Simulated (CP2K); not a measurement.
Si under changes of volume

One of the cells (14.668 Å³/atom); the others are scaled copies at fixed shape and fractional positions:

```
Si
1.0
     2.62054    0.00000    0.00000
    -1.31027    2.26946    0.00000
     0.00000    0.00000    2.46635
Si
1
Direct
  0.00000 0.00000 0.00000
```

This isn't the form of Si at room conditions, which is diamond.

```yaml
Program: CP2K 2026.2
Functional: PBE
Potentials_or_basis: POTENTIAL_UZH Si GTH-PBE-q4; TZVP-MOLOPT-PBE-GTH basis
Density_cutoff: 6123 eV
k_mesh: 12 × 12 × 11
Occupations: fermi-dirac, width 0.05 eV
Spin: no spin polarisation
```

| volume (Å³/atom) | energy over the lowest point (meV/atom) | pressure (GPa) |
| --- | --- | --- |
| 13.788 | 37.63 | 10.9 |
| 14.081 | 20.57 | 7.8 |
| 14.375 | 8.97 | 5.0 |
| 14.668 | 2.28 | 2.4 |
| 14.961 | 0.00 | 0.1 |
| 15.255 | 1.66 | -1.9 |
| 15.548 | ? | ? |

**Question.** What does the run at 15.548 Å³/atom give?

**Answer.** Energy over the lowest point 6.84 meV/atom; pressure -3.7 GPa.

Worked out: A Birch-Murnaghan fit of order 3 (a polynomial in V^(-2/3)) to the other rows has its minimum at 14.98 Å³/atom with B0 = V·E''(V) = 109 GPa and B' = 4.6 at fixed shape and positions, which overstates the stiffness. It gives 6.85 meV/atom at 15.548 Å³/atom, against the run's 6.84, and -dE/dV = -3.7 GPa, against -3.7.

Energies are extrapolated to zero smearing.

Caveats: the basis of atomic orbitals isn't converged, which shifts pressures, moduli and gaps.

Run times: 7 timed runs behind this (PBE single point) needed 38 to 57 s of wall time each (median 45 s), on one thread of Arm Neoverse V1. Launch command: `OMP_NUM_THREADS=1 cp2k.psmp -i si_eos.inp -o si_eos.out`. The hosts were shared, so the times are rough.
